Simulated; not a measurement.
# GaH2Se (doublet): geometry optimisation

Where does this start of GaH2Se (doublet) end when it is relaxed?

Computed with an electronic-structure code, Gaussian basis. Level: UKS PBE0/def2-TZVP.

### 1 The system as given

4 atoms, charge 0, spin multiplicity 2.

Atoms are counted from 1 here; the program's logs count them from 0.

Bond lengths: Ga1–Se2 2.321 Å, Ga1–H3 1.572 Å, Ga1–H4 1.572 Å. Angles: Se2–Ga1–H3 122.2°, Se2–Ga1–H4 122.2°, H3–Ga1–H4 115.6°.

Geometry (Å):

```xyz
4
GaH2Se
Ga   -1.2049   -0.0084   -0.0028
Se    1.1161    0.0078    0.0026
H    -2.0515    1.3157   -0.0075
H    -2.0330   -1.3441   -0.0021
```

The start was built by rule and, where that kept it together, relaxed with GFN2-xTB. Sticks and bond lists go by distance. No spin-orbit coupling is included. 

### 2 The run

in.yaml reads:

```yaml
crystal:
  periodic: [false, false, false]
  atoms:
    - {symbol: Ga, position_ang: [-1.204901, -0.008390, -0.002835]}
    - {symbol: Se, position_ang: [1.116088, 0.007771, 0.002626]}
    - {symbol: H, position_ang: [-2.051532, 1.315708, -0.007510]}
    - {symbol: H, position_ang: [-2.033024, -1.344149, -0.002100]}
basis:
  gaussian: {orbitals: def2-TZVP}
magnetization: {spin_polarized: true, initial_magnetization: 1}
hamiltonian: {xc: pbe0}
relax: {f_tol: 0.004, max_steps: 80}
```

On the command line:

```bash
$ dft run in.yaml --threads 1 --pin off --events-out ev --progress --plain --max-ram 2176MiB
```

Output:

```text
Functional definition: PBE0
  name "PBE0"
  cite "Adamo & Barone, J. Chem. Phys. 110, 6158 (1999) doi:10.1063/1.478522"
  cite "Perdew, Burke & Ernzerhof, Phys. Rev. Lett. 77, 3865 (1996) doi:10.1103/PhysRevLett.77.3865"
  parent pbe
  parameter a = 0.25
  parameter kappa = 0.804
  parameter beta = 0.06672455060314922
  exchange = (1 - a)*pbe_x(kappa = kappa, mu = beta*pi^2/3) + a*exact_x
  correlation = pbe_c(beta = beta)
788 factors; integrals over basis functions are off by at most 2.8e-4 eV
mean field evaluation 1: about -117744.6899 eV, gradient 1.6e1 eV
mean field evaluation 2: about -117744.6824 eV, gradient 2.0e1 eV
mean field evaluation 4: about -117745.3220 eV, gradient 4.9e-1 eV
mean field evaluation 8: about -117745.3362 eV, gradient 3.9e-2 eV
mean field evaluation 16: about -117745.3362 eV, gradient 2.2e-5 eV
mean field -117745.33623269 eV, -4327.0612958959 hartree, gradient 2.2e-5 eV, S^2 0.754871; 1 other end points of the search recorded, 0 dependent functions left out
the calculation of the forces begins
reference -117745.33625813 eV, -4327.0612968307 hartree; 34, 33 occupied and 74, 75 virtual orbitals, 788 factors
relax step   1: F+E_penalty+E_count = -117745.33623269 eV  Δ(F+E_penalty+E_count) = +0.000e0 eV  max|allowed force component| = 3.722e-1 eV/Å  Δτ_max = 0.0000 Å  (48 SCF iters, accepted)
these checks for a lower state are left out or cut short: starts, cluster_reference, orbital_swaps, neighbouring_geometries, increment
788 factors; integrals over basis functions are off by at most 3.1e-4 eV
mean field -117745.37346783 eV, -4327.0626642621 hartree, gradient 2.2e-5 eV, S^2 0.754870; 0 other end points of the search recorded, 0 dependent functions left out
the calculation of the forces begins
reference -117745.37349313 eV, -4327.0626651917 hartree; 34, 33 occupied and 74, 75 virtual orbitals, 788 factors
relax step   2: F+E_penalty+E_count = -117745.37346783 eV  Δ(F+E_penalty+E_count) = -3.724e-2 eV  max|allowed force component| = 2.334e-1 eV/Å  Δτ_max = 0.1129 Å  (39 SCF iters, accepted)
these checks for a lower state are left out or cut short: starts, cluster_reference, orbital_swaps, neighbouring_geometries, increment
788 factors; integrals over basis functions are off by at most 3.1e-4 eV
mean field evaluation 32: about -117745.3637 eV, gradient 6.8e-1 eV
mean field -117745.37781428 eV, -4327.0628239912 hartree, gradient 2.2e-5 eV, S^2 0.754862; 0 other end points of the search recorded, 0 dependent functions left out
the calculation of the forces begins
reference -117745.37783963 eV, -4327.0628249229 hartree; 34, 33 occupied and 74, 75 virtual orbitals, 788 factors
relax step   3: F+E_penalty+E_count = -117745.37781428 eV  Δ(F+E_penalty+E_count) = -4.346e-3 eV  max|allowed force component| = 8.260e-2 eV/Å  Δτ_max = 0.0219 Å  (43 SCF iters, accepted)
these checks for a lower state are left out or cut short: starts, cluster_reference, orbital_swaps, neighbouring_geometries, increment
788 factors; integrals over basis functions are off by at most 3.1e-4 eV
mean field -117745.37810078 eV, -4327.0628345199 hartree, gradient 2.5e-5 eV, S^2 0.754862; 0 other end points of the search recorded, 0 dependent functions left out
the calculation of the forces begins
reference -117745.37812613 eV, -4327.0628354516 hartree; 34, 33 occupied and 74, 75 virtual orbitals, 788 factors
relax step   4: F+E_penalty+E_count = -117745.37810078 eV  Δ(F+E_penalty+E_count) = -2.865e-4 eV  max|allowed force component| = 1.107e-2 eV/Å  Δτ_max = 0.0032 Å  (35 SCF iters, accepted)
these checks for a lower state are left out or cut short: starts, cluster_reference, orbital_swaps, neighbouring_geometries, increment
788 factors; integrals over basis functions are off by at most 3.1e-4 eV
mean field -117745.37810538 eV, -4327.0628346891 hartree, gradient 2.7e-5 eV, S^2 0.754862; 0 other end points of the search recorded, 0 dependent functions left out
the calculation of the forces begins
reference -117745.37813074 eV, -4327.0628356207 hartree; 34, 33 occupied and 74, 75 virtual orbitals, 788 factors
relax step   5: F+E_penalty+E_count = -117745.37810538 eV  Δ(F+E_penalty+E_count) = -4.603e-6 eV  max|allowed force component| = 1.922e-3 eV/Å  Δτ_max = 0.0006 Å  (42 SCF iters, accepted)
788 factors; integrals over basis functions are off by at most 3.1e-4 eV
mean field evaluation 64: about -117745.3781 eV, gradient 4.0e-3 eV
mean field -117745.37810538 eV, -4327.0628346891 hartree, gradient 2.7e-5 eV, S^2 0.754862; 2 other end points of the search recorded, 0 dependent functions left out
the calculation of the forces begins
reference -117745.37813074 eV, -4327.0628356207 hartree; 34, 33 occupied and 74, 75 virtual orbitals, 788 factors
Total energy: -117745.37813074 eV, -4327.0628356207 hartree
Atom 0 at    -1.263340    -0.008797    -0.002973 Å, force    -0.001922    -0.000013    -0.000005 eV/Å
Atom 1 at     1.037980     0.007227     0.002442 Å, force     0.001596     0.000011     0.000004 eV/Å
Atom 2 at    -1.983679     1.376603    -0.007472 Å, force     0.000159     0.000614    -0.000001 eV/Å
Atom 3 at    -1.964330    -1.404093    -0.001816 Å, force     0.000167    -0.000612     0.000002 eV/Å
Dipole moment:    -0.205486    -0.001431    -0.000483 e Å
```

Wall time 37 s (1 thread of Intel Xeon Platinum 8375C at 2.90GHz, shared host); peak memory 0.32 GiB.

Step by step:

```csv
step,energy from step 1 (eV),largest force component (eV/Å)
1,0.0000,0.3722
2,-0.0372,0.2334
3,-0.0416,0.0826
4,-0.0419,0.0111
5,-0.0419,0.0019
```

Bonds that changed most:

```csv
bond,before (Å),after (Å),change (Å)
Ga1–Se2,2.321,2.301,-0.020
Ga1–H3,1.572,1.561,-0.010
Ga1–H4,1.572,1.561,-0.010
```

Mulliken charges at the end point, from the report:

```csv
atom,value (e)
Ga1,0.31
Se2,-0.20
H3,-0.05
H4,-0.05
```

At the end: Bond lengths: Ga1–Se2 2.301 Å, Ga1–H3 1.561 Å, Ga1–H4 1.561 Å. Angles: Se2–Ga1–H3 117.1°, Se2–Ga1–H4 117.1°, H3–Ga1–H4 125.9°.

### 3 What came out

```
                  quantity            value
                     steps                5
             energy gained         0.042 eV
shift from the start (rms)          0.081 Å
              total energy  -117745.3781 eV
             dipole moment           0.99 D
                      ⟨S²⟩            0.755
```

The bonds of the start are those of the end. Ga1–Se2 went from 2.321 to 2.301 Å. No vibrations were run, so this is a stationary point, not a proven minimum, and this spin need not be the ground state's.
